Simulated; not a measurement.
# Cd5Te2Se3: a closer look at a trial structure, part 2 of 2

This session takes a relaxed cell of Cd5Te2Se3 and sets out to compute bands, density of states and charges and get the carriers' masses.

DFT PBE, scalar-relativistic, plane waves, PAW.

### Step 3. Seeking the band edges over the whole zone

input.yaml

```yaml
crystal:
  lattice:
    - [-2.2530688724, 2.2530688724, 15.878861392]
    - [2.2530688724, -2.2530688724, 15.878861392]
    - [2.2530688724, 2.2530688724, -15.878861392]
  atoms:
    - { symbol: Cd, position: [0.7026437204, 0.7026437204, 0.0] }
    - { symbol: Cd, position: [0.2973562796, 0.2973562796, 0.0] }
    - { symbol: Cd, position: [0.9058470184, 0.9058470184, 0.0] }
    - { symbol: Cd, position: [0.5, 0.5, 0.0] }
    - { symbol: Cd, position: [0.0941529816, 0.0941529816, 0.0] }
    - { symbol: Te, position: [0.8515929244, 0.3515929244, 0.5] }
    - { symbol: Te, position: [0.6484070756, 0.1484070756, 0.5] }
    - { symbol: Se, position: [0.25, 0.75, 0.5] }
    - { symbol: Se, position: [0.4530573535, 0.9530573535, 0.5] }
    - { symbol: Se, position: [0.0469426465, 0.5469426465, 0.5] }
basis:
  ecutwfc: 420
kpoints:
  mp_grid: { grid: [12, 12, 12] }
  band_path: { path: [VBM, CBM], npoints: 2 }
hamiltonian:
  xc: pbe
scf:
  occupations: { method: gaussian, width: 0.02 }
output:
  forces: false
  stress: false
  eigenvalues: true
checkpoint:
  read: start.run
  write: ck
  compress: false
  write_wavefunctions: false
  write_every: 100000
```

Launch:

```
> dft run input.yaml --threads 4 --pin off --max-ram 8192MiB --backend cpu --events-out ev --progress --plain --runs-dir out
```

Output, cut to the lines that bear on the results:

```text
Warning: checkpoint.read: basis.xc_grid differs: saved 2, current 1 (points along each axis for each point of the dense box; where the key is left out runs that use forces, runs that use the stress, dielectric runs by a finite field, finite-displacement phonons, runs of [...]
Warning: checkpoint.read: basis.fft_grid_basis: the saved state records [[1, -1, 0], [0, 1, 0], [1, 0, 1]]; without it this run's FFT boxes would lie on [[1, 0, 1], [0, 1, 1], [0, 0, 1]]; this run lays them on the saved basis, on which the saved density and orbitals are stored
Warning: RAYON_NUM_THREADS=4 ignored (pool sized by the plan → 4); use --threads N
[...]
Pseudopotentials: kind: paw
Pseudopotential: Cd, paw, valence charge 20, recommended cutoff 420 eV (normal), Cd.paw
Pseudopotential: Te, paw, valence charge 16, recommended cutoff 420 eV (normal), Te.paw
Pseudopotential: Se, paw, valence charge 16, recommended cutoff 420 eV (normal), Se.paw
Functional definition: PBE
[...]
Crystal: 10 atoms, lattice volume = 322.425 Å³
Basis set: ecut = 420 eV, 6349 PW (Γ), FFT grids on a1−a2, a2, a1+a3
Bands: 108, of which v1, the nominal top of the filled ones, is band 90 counted from 1 (89 counted from 0)
Symmetry: 8 space group operations
Space group: I-4m2 (ITA 119), of the structure as read, at distance tolerance 6.9e-5 Å
k-points: 163 of 1728 (time reversal used)
[...]
SCF iter   1: F=—  HF=-71644.947124 eV  |F-HF|=—  |Δ(HF+E_count)|=         —  Δρ=2.14e-6  dr2=1.67e-8  ethr=1.14e-7  ⟨swp⟩=4.0  Hψ=113077  notcnv=0
[...]
SCF iter   3: F=-71644.947156 eV  HF=-71644.947156 eV  |F-HF|=5.52e-9  |Δ(HF+E_count)|=   1.01e-8  Δρ=5.72e-7  dr2=2.09e-9  ethr=3.04e-12  ⟨swp⟩=1.0  Hψ=41000  notcnv=0
[...]
NSCF: frozen V_eff on 30 k-points
NSCF: frozen V_eff on 30 k-points
NSCF: frozen V_eff on 30 k-points
NSCF: frozen V_eff on 27 k-points
NSCF: frozen V_eff on 3 k-points
NSCF: frozen V_eff on 9 k-points
NSCF: frozen V_eff on 9 k-points
NSCF: frozen V_eff on 10 k-points
NSCF: frozen V_eff on 5 k-points
NSCF: frozen V_eff on 8 k-points
NSCF: frozen V_eff on 4 k-points
NSCF: frozen V_eff on 5 k-points
NSCF: frozen V_eff on 2 k-points
NSCF: frozen V_eff on 4 k-points
NSCF: frozen V_eff on 4 k-points
NSCF: frozen V_eff on 4 k-points
NSCF: frozen V_eff on 4 k-points
NSCF: frozen V_eff on 1 k-points
NSCF: frozen V_eff on 3 k-points
SCF converged after 3 iterations
Free energy (F): -71644.947156 eV
[...]
E sigma→0 (E₀):  -71644.947156 eV
Fermi energy:    6.954551 eV
[...]
--- Band table (eV; the first three rows and the last of 163) ---
[...]
```

Wall time 5.3 min (4 threads of Arm Neoverse V1, shared host); peak memory 3.5 GiB.

start.run is the saved state of the run that this one goes on from.

### Step 4. Eigenvalues a small step from each edge

input.yaml, as its differences from that of step 3:

```diff
@@ -20,3 +20,2 @@
   mp_grid: { grid: [12, 12, 12] }
-  band_path: { path: [VBM, CBM], npoints: 2 }
 hamiltonian:
@@ -29,2 +28,35 @@
   eigenvalues: true
+  eigenstates:
+    kpoints:
+      - [0.0, 0.0, 0.0]
+      - [-0.007171741, 0.007171741, 0.007171741]
+      - [0.007171741, -0.007171741, -0.007171741]
+      - [0.007171741, -0.007171741, 0.007171741]
+      - [-0.007171741, 0.007171741, -0.007171741]
+      - [0.050543986, 0.050543986, -0.050543986]
+      - [-0.050543986, -0.050543986, 0.050543986]
+      - [0.0, 0.0, 0.010142373]
+      - [0.0, 0.0, -0.010142373]
+      - [0.030668808, 0.040811182, -0.030668808]
+      - [-0.030668808, -0.040811182, 0.030668808]
+      - [0.040811182, 0.030668808, -0.030668808]
+      - [-0.040811182, -0.030668808, 0.030668808]
+      - [0.029181584, 0.029181584, -0.020900371]
+      - [-0.029181584, -0.029181584, 0.020900371]
+      - [0.0, 0.0, 0.0]
+      - [-0.007171741, 0.007171741, 0.007171741]
+      - [0.007171741, -0.007171741, -0.007171741]
+      - [0.007171741, -0.007171741, 0.007171741]
+      - [-0.007171741, 0.007171741, -0.007171741]
+      - [0.050543986, 0.050543986, -0.050543986]
+      - [-0.050543986, -0.050543986, 0.050543986]
+      - [0.0, 0.0, 0.010142373]
+      - [0.0, 0.0, -0.010142373]
+      - [0.030668808, 0.040811182, -0.030668808]
+      - [-0.030668808, -0.040811182, 0.030668808]
+      - [0.040811182, 0.030668808, -0.030668808]
+      - [-0.040811182, -0.030668808, 0.030668808]
+      - [0.029181584, 0.029181584, -0.020900371]
+      - [-0.029181584, -0.029181584, 0.020900371]
+    e_range: [-1.890727, 1.890727]
 checkpoint:
```

Launch:

```
> dft run input.yaml --threads 4 --pin off --max-ram 8192MiB --backend cpu --events-out ev --progress --plain --runs-dir out
```

Output, cut to the lines that bear on the results:

```text
[...]
NSCF: frozen V_eff on 30 k-points
SCF converged after 3 iterations
Free energy (F): -71644.947156 eV
[...]
E sigma→0 (E₀):  -71644.947156 eV
Fermi energy:    6.954551 eV
[...]
--- Band table (eV; the first three rows and the last of 163) ---
[...]
```

Run time: 3.9 min. Hardware: 4 threads of Arm Neoverse V1, shared host; peak memory 3.5 GiB.

The search puts the valence top at k = (0.000, 0.000, 0.000) and the conduction bottom at (0.000, 0.000, 0.000), 0.39 eV apart.

Effective masses from the curvature, by central differences over 0.02 1/Å, in electron masses along Cartesian directions (n/a: flat, of the wrong sign, or not an extremum):

| carrier | band | x | y | z | [110] | [101] | [011] | [111] |
| --- | --- | --- | --- | --- | --- | --- | --- | --- |
| hole | 90 | 4.00 | 4.00 | 0.78 | 0.61 | 1.30 | 1.30 | 0.65 |
| hole | 89 | 0.05 | 0.05 | 0.78 | 0.05 | 0.10 | 0.10 | 0.08 |
| electron | 91 | 0.05 | 0.05 | 0.05 | 0.05 | 0.05 | 0.05 | 0.05 |

Spin-orbit coupling is left out. With atoms this heavy it can split or remix the bands at the edges, so these masses can change.

### Step 5. Outcome

The summary covers parts 1 to 2.

| quantity | value |
| --- | --- |
| gap | 0.39 eV, direct on the path |
| Bader charges | Cd +0.62 to +0.72, Te -0.52, Se -0.73 to -0.72 e |
| gap over the zone | 0.39 eV, direct |
| valence top, conduction bottom (fractional k) | (0.000, 0.000, 0.000), (0.000, 0.000, 0.000) |
| hole masses | 0.05 to 4.00 m0 along the directions sampled |
| electron masses | 0.05 to 0.05 m0 along the directions sampled |

It has a gap of 0.39 eV, with the valence top at Γ and the conduction bottom at Γ on the path. Of the projected weight, the top eV of the valence band is Te 5p (57 %) and Se 4p (38 %), and the lowest eV of the conduction band Cd 5s (54 %) and Se 4p (18 %). Bader charges of up to 0.7 e point to polar bonding. The curvatures give 0.05 m0 for electrons and 0.05 to 4.00 m0 for holes. These cover the sampled directions only. These runs have no spin-orbit coupling; with Te it would split and shift bands.
